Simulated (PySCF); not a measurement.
# Pu⁸⁹⁺: ionisation energy in even-tempered 18s13p5d5f4g

Aim: the ionisation energy of plutonium from differences of total energies, at each level of theory, and how far each lands from the tabulated value where there is one.

Program: PySCF 2.14.0. Level of theory: unrestricted determinants in a Gaussian basis, no spin-orbit coupling in the energies. These are calculated values, not measurements, unless marked.

## (1) Starting point

* Element: plutonium (Z = 94)
* Basis: an even-tempered Gaussian basis (18 s from 78 bohr⁻², ratio 2.2; 13 p from 100 bohr⁻², ratio 2.2; 5 d from 370 bohr⁻², ratio 2.4; 5 f from 560 bohr⁻², ratio 2.4; 4 g from 840 bohr⁻², ratio 2.4)
* Hamiltonian: scalar relativity by spin-free X2C-1e
* State 1: Pu⁸⁹⁺: [He] 2s2 2p1, 2P determinant
* Needed too, but not shown: Pu⁸⁸⁺ [He] 2s2 2p2 (3P)
* Methods: UHF, LDA, PBE, PBE0, r2SCAN, TPSS, PBEsol, MP2
* Core shells frozen in the correlated runs: all electrons: nothing (for Pu⁸⁹⁺)

The outer shells:

Pu89+ [He] 2s2 2p1
```
[He] core
2s [↑↓]
2p [↑ ][  ][  ]
```

The runs were made by one driver on top of PySCF. The scripts below sum up each run's settings (the driver also hands on starting orbitals that pick excited configurations, and frozen orbitals as a list rather than a count), and the logs come from the driver's own runs. The driver starts from symmetry-adapted Hartree-Fock orbitals, holds the occupation by maximum overlap and uses a logarithmic radial grid for functionals, so a plain start would take other cycles.

The integrals over 153 functions and the set-up took 1.3 s of CPU time.

## (2) Pu⁸⁹⁺, method by method

Level: UHF.

Input file input.py:

```python
from pyscf import gto, scf, dft, mp, cc
mol = gto.M(atom="Pu 0 0 0", charge=89, spin=1, symmetry="D2h",
            basis=gto.etbs([(0, 18, 78, 2.2), (1, 13, 100, 2.2), (2, 5, 370, 2.4), (3, 5, 560, 2.4), (4, 4, 840, 2.4)]),
            nucmod="G")
mf = scf.UHF(mol).sfx2c1e()
mf.irrep_nelec = {'Ag': (2, 2), 'B2u': (1, 0)}
mf.kernel()
```

What it wrote:

```text
damping factor = 0
level_shift factor = 0
DIIS = <class 'pyscf.scf.diis.CDIIS'>
diis_start_cycle = 1
diis_space = 10
diis_damp = 0
SCF conv_tol = 1e-09
SCF conv_tol_grad = None
number electrons alpha = 3  beta = 2
cycle= 1 E= -13771.0800085492  delta_E= -0.00446  |g|= 0.0354  |ddm|= 0.00165
cycle= 2 E= -13771.0800095836  delta_E= -1.03e-06  |g|= 0.000562  |ddm|= 2.92e-05
cycle= 3 E= -13771.0800095838  delta_E= -2.78e-10  |g|= 9.02e-07  |ddm|= 5.1e-07
converged SCF energy = -13771.0800095838  <S^2> = 0.75000836  2S+1 = 2.0000084
```

CPU time 17 s on a shared host, the integrals not counted.

Orbital energies by shell (radii are means over both spins):

```csv
shell,electrons,mean orbital energy (eV),spread (eV),rms radius (bohr)
1s α,1,-134782.0,0,0.0147
1s β,1,-134738.8,0,0.0147
2s α,1,-33821.0,0,0.0579
2s β,1,-33731.7,0,0.0579
2p α,1,-30149.9,0,0.0541
```

⟨S²⟩ = 0.750, ⟨L²⟩ = 2.00.

Spin-orbit constants on these orbitals (cm⁻¹; bare nucleus, screened nucleus, mean field): 2p 21860000, 21390000, 21340000. To first order in LS coupling the lowest level has J = 1/2 and lies 2650 eV below the centre of the term.

Spin-orbit coupling, absent here, splits the open shell strongly.

Level: LDA.

input.py, as changed from the run before:

```diff
@@ -4,3 +4,3 @@
             nucmod="G")
-mf = scf.UHF(mol).sfx2c1e()
+mf = dft.UKS(mol, xc="LDA,VWN").sfx2c1e()
 mf.irrep_nelec = {'Ag': (2, 2), 'B2u': (1, 0)}
```

What it wrote:

```text
damping factor = 0
level_shift factor = 0
DIIS = <class 'pyscf.scf.diis.CDIIS'>
diis_start_cycle = 1
diis_space = 10
diis_damp = 0
SCF conv_tol = 1e-09
SCF conv_tol_grad = None
number electrons alpha = 3  beta = 2
XC functionals = LDA,VWN
    P. A. M. Dirac.,  Math. Proc. Cambridge Philos. Soc. 26, 376 (1930)
    F. Bloch.,  Z. Phys. 57, 545 (1929)
    S. H. Vosko, L. Wilk, and M. Nusair.,  Can. J. Phys. 58, 1200 (1980)
cycle= 1 E= -13759.875765456  delta_E= -0.016  |g|= 0.0679  |ddm|= 0.00316
cycle= 2 E= -13759.8757664584  delta_E= -1e-06  |g|= 0.00102  |ddm|= 3.65e-05
cycle= 3 E= -13759.8757664587  delta_E= -2.84e-10  |g|= 1.9e-06  |ddm|= 6.97e-07
converged SCF energy = -13759.8757664587  <S^2> = 0.75000227  2S+1 = 2.0000023
```

It used 0.7 s of CPU time after the integrals (shared host).

Level: PBE.

input.py, as changed from the run before:

```diff
@@ -4,3 +4,3 @@
             nucmod="G")
-mf = dft.UKS(mol, xc="LDA,VWN").sfx2c1e()
+mf = dft.UKS(mol, xc="PBE").sfx2c1e()
 mf.irrep_nelec = {'Ag': (2, 2), 'B2u': (1, 0)}
```

What it wrote:

```text
damping factor = 0
level_shift factor = 0
DIIS = <class 'pyscf.scf.diis.CDIIS'>
diis_start_cycle = 1
diis_space = 10
diis_damp = 0
SCF conv_tol = 1e-09
SCF conv_tol_grad = None
number electrons alpha = 3  beta = 2
XC functionals = PBE
    J. P. Perdew, K. Burke, and M. Ernzerhof.,  Phys. Rev. Lett. 77, 3865 (1996)
    J. P. Perdew, K. Burke, and M. Ernzerhof.,  Phys. Rev. Lett. 78, 1396 (1997)
    J. P. Perdew, K. Burke, and M. Ernzerhof.,  Phys. Rev. Lett. 77, 3865 (1996)
    J. P. Perdew, K. Burke, and M. Ernzerhof.,  Phys. Rev. Lett. 78, 1396 (1997)
cycle= 1 E= -13774.6824418271  delta_E= -0.0208  |g|= 0.0357  |ddm|= 0.00321
cycle= 2 E= -13774.6824420319  delta_E= -2.05e-07  |g|= 0.000378  |ddm|= 1.54e-05
cycle= 3 E= -13774.6824420319  delta_E= -4.37e-11  |g|= 3.1e-06  |ddm|= 2.36e-07
converged SCF energy = -13774.6824420319  <S^2> = 0.75000338  2S+1 = 2.0000034
```

It used 0.79 s of CPU time after the integrals (shared host).

Level: PBE0.

input.py, as changed from the run before:

```diff
@@ -4,3 +4,3 @@
             nucmod="G")
-mf = dft.UKS(mol, xc="PBE").sfx2c1e()
+mf = dft.UKS(mol, xc="PBE0").sfx2c1e()
 mf.irrep_nelec = {'Ag': (2, 2), 'B2u': (1, 0)}
```

What it wrote:

```text
damping factor = 0
level_shift factor = 0
DIIS = <class 'pyscf.scf.diis.CDIIS'>
diis_start_cycle = 1
diis_space = 10
diis_damp = 0
SCF conv_tol = 1e-09
SCF conv_tol_grad = None
number electrons alpha = 3  beta = 2
XC functionals = PBE0
    C. Adamo and V. Barone.,  J. Chem. Phys. 110, 6158 (1999)
    M. Ernzerhof and G. E. Scuseria.,  J. Chem. Phys. 110, 5029 (1999)
cycle= 1 E= -13773.8096888708  delta_E= -0.013  |g|= 0.0271  |ddm|= 0.00255
cycle= 2 E= -13773.8096891031  delta_E= -2.32e-07  |g|= 0.000226  |ddm|= 1.45e-05
cycle= 3 E= -13773.8096891032  delta_E= -2.73e-11  |g|= 2.39e-06  |ddm|= 1.44e-07
converged SCF energy = -13773.8096891032  <S^2> = 0.7500044  2S+1 = 2.0000044
```

CPU time 3.3 s on a shared host, the integrals not counted.

Level: r2SCAN.

input.py, as changed from the run before:

```diff
@@ -4,3 +4,3 @@
             nucmod="G")
-mf = dft.UKS(mol, xc="PBE0").sfx2c1e()
+mf = dft.UKS(mol, xc="R2SCAN").sfx2c1e()
 mf.irrep_nelec = {'Ag': (2, 2), 'B2u': (1, 0)}
```

What it wrote:

```text
damping factor = 0
level_shift factor = 0
DIIS = <class 'pyscf.scf.diis.CDIIS'>
diis_start_cycle = 1
diis_space = 10
diis_damp = 0
SCF conv_tol = 1e-09
SCF conv_tol_grad = None
number electrons alpha = 3  beta = 2
XC functionals = R2SCAN
    J. W. Furness, A. D. Kaplan, J. Ning, J. P. Perdew, and J. Sun.,  J. Phys. Chem. Lett. 11, 8208-8215 (2020)
    J. W. Furness, A. D. Kaplan, J. Ning, J. P. Perdew, and J. Sun.,  J. Phys. Chem. Lett. 11, 9248-9248 (2020)
    J. W. Furness, A. D. Kaplan, J. Ning, J. P. Perdew, and J. Sun.,  J. Phys. Chem. Lett. 11, 8208-8215 (2020)
    J. W. Furness, A. D. Kaplan, J. Ning, J. P. Perdew, and J. Sun.,  J. Phys. Chem. Lett. 11, 9248-9248 (2020)
cycle= 1 E= -13773.2143450514  delta_E= -0.0116  |g|= 0.0316  |ddm|= 0.00412
cycle= 2 E= -13773.2143453171  delta_E= -2.66e-07  |g|= 0.000228  |ddm|= 1.69e-05
cycle= 3 E= -13773.2143453172  delta_E= -3.09e-11  |g|= 2.49e-06  |ddm|= 1.32e-07
converged SCF energy = -13773.2143453172  <S^2> = 0.7500063  2S+1 = 2.0000063
```

It used 2.1 s of CPU time after the integrals (shared host).

Level: TPSS.

input.py, as changed from the run before:

```diff
@@ -4,3 +4,3 @@
             nucmod="G")
-mf = dft.UKS(mol, xc="R2SCAN").sfx2c1e()
+mf = dft.UKS(mol, xc="TPSS").sfx2c1e()
 mf.irrep_nelec = {'Ag': (2, 2), 'B2u': (1, 0)}
```

What it wrote:

```text
damping factor = 0
level_shift factor = 0
DIIS = <class 'pyscf.scf.diis.CDIIS'>
diis_start_cycle = 1
diis_space = 10
diis_damp = 0
SCF conv_tol = 1e-09
SCF conv_tol_grad = None
number electrons alpha = 3  beta = 2
XC functionals = TPSS
    J. Tao, J. P. Perdew, V. N. Staroverov, and G. E. Scuseria.,  Phys. Rev. Lett. 91, 146401 (2003)
    J. P. Perdew, J. Tao, V. N. Staroverov, and G. E. Scuseria.,  J. Chem. Phys. 120, 6898 (2004)
    J. Tao, J. P. Perdew, V. N. Staroverov, and G. E. Scuseria.,  Phys. Rev. Lett. 91, 146401 (2003)
    J. P. Perdew, J. Tao, V. N. Staroverov, and G. E. Scuseria.,  J. Chem. Phys. 120, 6898 (2004)
cycle= 1 E= -13774.5596720224  delta_E= -0.0126  |g|= 0.033  |ddm|= 0.00362
cycle= 2 E= -13774.5596722479  delta_E= -2.26e-07  |g|= 0.000308  |ddm|= 1.7e-05
cycle= 3 E= -13774.5596722479  delta_E= -1.82e-11  |g|= 3.54e-06  |ddm|= 1.98e-07
converged SCF energy = -13774.5596722479  <S^2> = 0.75000456  2S+1 = 2.0000046
```

It used 2.1 s of CPU time after the integrals (shared host).

Level: PBEsol.

input.py, as changed from the run before:

```diff
@@ -4,3 +4,3 @@
             nucmod="G")
-mf = dft.UKS(mol, xc="TPSS").sfx2c1e()
+mf = dft.UKS(mol, xc="PBEsol").sfx2c1e()
 mf.irrep_nelec = {'Ag': (2, 2), 'B2u': (1, 0)}
```

What it wrote:

```text
damping factor = 0
level_shift factor = 0
DIIS = <class 'pyscf.scf.diis.CDIIS'>
diis_start_cycle = 1
diis_space = 10
diis_damp = 0
SCF conv_tol = 1e-09
SCF conv_tol_grad = None
number electrons alpha = 3  beta = 2
XC functionals = PBEsol
    J. P. Perdew, A. Ruzsinszky, G. I. Csonka, O. A. Vydrov, G. E. Scuseria, L. A. Constantin, X. Zhou, and K. Burke.,  Phys. Rev. Lett. 100, 136406 (2008)
    J. P. Perdew, A. Ruzsinszky, G. I. Csonka, O. A. Vydrov, G. E. Scuseria, L. A. Constantin, X. Zhou, and K. Burke.,  Phys. Rev. Lett. 100, 136406 (2008)
cycle= 1 E= -13768.9531438063  delta_E= -0.0162  |g|= 0.0188  |ddm|= 0.00274
cycle= 2 E= -13768.9531439066  delta_E= -1e-07  |g|= 0.00018  |ddm|= 1.15e-05
cycle= 3 E= -13768.9531439066  delta_E= -7.28e-12  |g|= 2.64e-06  |ddm|= 1.66e-07
converged SCF energy = -13768.9531439066  <S^2> = 0.75000304  2S+1 = 2.000003
```

CPU time 0.78 s on a shared host, the integrals not counted.

Level: MP2 (all electrons).

input.py, as changed from the run before:

```diff
@@ -4,4 +4,5 @@
             nucmod="G")
-mf = dft.UKS(mol, xc="PBEsol").sfx2c1e()
+mf = scf.UHF(mol).sfx2c1e()
 mf.irrep_nelec = {'Ag': (2, 2), 'B2u': (1, 0)}
 mf.kernel()
+mp.UMP2(mf, frozen=[[145, 146, 147, 148, 149, 150, 151, 152], [145, 146, 147, 148, 149, 150, 151, 152]]).kernel()
```

The driver printed no log here.

It used 3 s of CPU time after the integrals (shared host).

With 5 electrons correlated, the MP2 correlation energy is -0.26361 hartree (-0.01617 same spin, -0.24743 opposite spin); the SCS form gives -0.30231. Largest pairs of shells: 2s-2s -0.0911, 1s-1s -0.0841, 2s-2p -0.0426, 1s-2s -0.0343, 1s-2p -0.0116.

At this charge the one-electron X2C treatment keeps the bare 1/r₁₂, with no two-electron picture change or Breit term, which inflates the 1s pair energies well beyond their four-component values.

Radial density 4πr²ρ of Pu⁸⁹⁺ at UHF, without picture-change correction:

```csv
r (bohr),density,spin density
0.000300,10.6,0.000
0.000504,19.4,0.000
0.000848,34.3,0.003
0.00143,57.6,0.012
0.00240,90.1,0.054
0.00404,124,0.232
0.00679,138,0.963
0.0114,108,3.524
0.0192,57.6,10.065
0.0323,53.6,18.235
0.0544,50.9,14.818
0.0914,10.6,3.038
0.154,0.174,0.060
0.259,6.30e-05,0.000
```

## (3) Differences of total energies

Ionisation energy: Pu⁸⁸⁺ [He] 2s2 2p2 (3P) → Pu⁸⁹⁺ [He] 2s2 2p1 (2P).

```csv
method,value (eV),less the reference (eV)
UHF,29691.2,-3108.8
LDA,29679.1,-3120.9
PBE,29688.1,-3111.9
PBE0,29689.2,-3110.8
r2SCAN,29697.1,-3102.9
TPSS,29689.1,-3110.9
PBEsol,29682.9,-3117.1
MP2 (all electrons),29691.7,-3108.3
SCS-MP2 (all electrons),29691.4,-3108.6
```

Reference: 32800 ± 300 eV (theoretical estimate listed by NIST; NIST Atomic Spectra Database, ionization energies). Spin-orbit coupling is strong in these open shells (close to jj coupling). The scalar numbers leave it out, so it can dominate the gap to the real levels. For this ion Breit and QED terms and the two-electron picture change, all absent here, are large against electron correlation.

The differences also use runs on Pu⁸⁸⁺ [He] 2s2 2p2 (3P), which are not shown here.

## (4) Summary of results

| quantity | value |
| --- | --- |
| ionisation energy, Pu⁸⁸⁺ | UHF 29691.2, MP2 (all electrons) 29691.7 eV; reference 32800 ± 300 |

In words: The methods span 18.061 eV, from LDA (29679.1) to r2SCAN (29697.1). The reference is uncertain or not like for like (spin-orbit coupling or other relativistic terms), so no ranking of close methods is drawn. All values hold for this basis alone; no basis-set limit was taken.
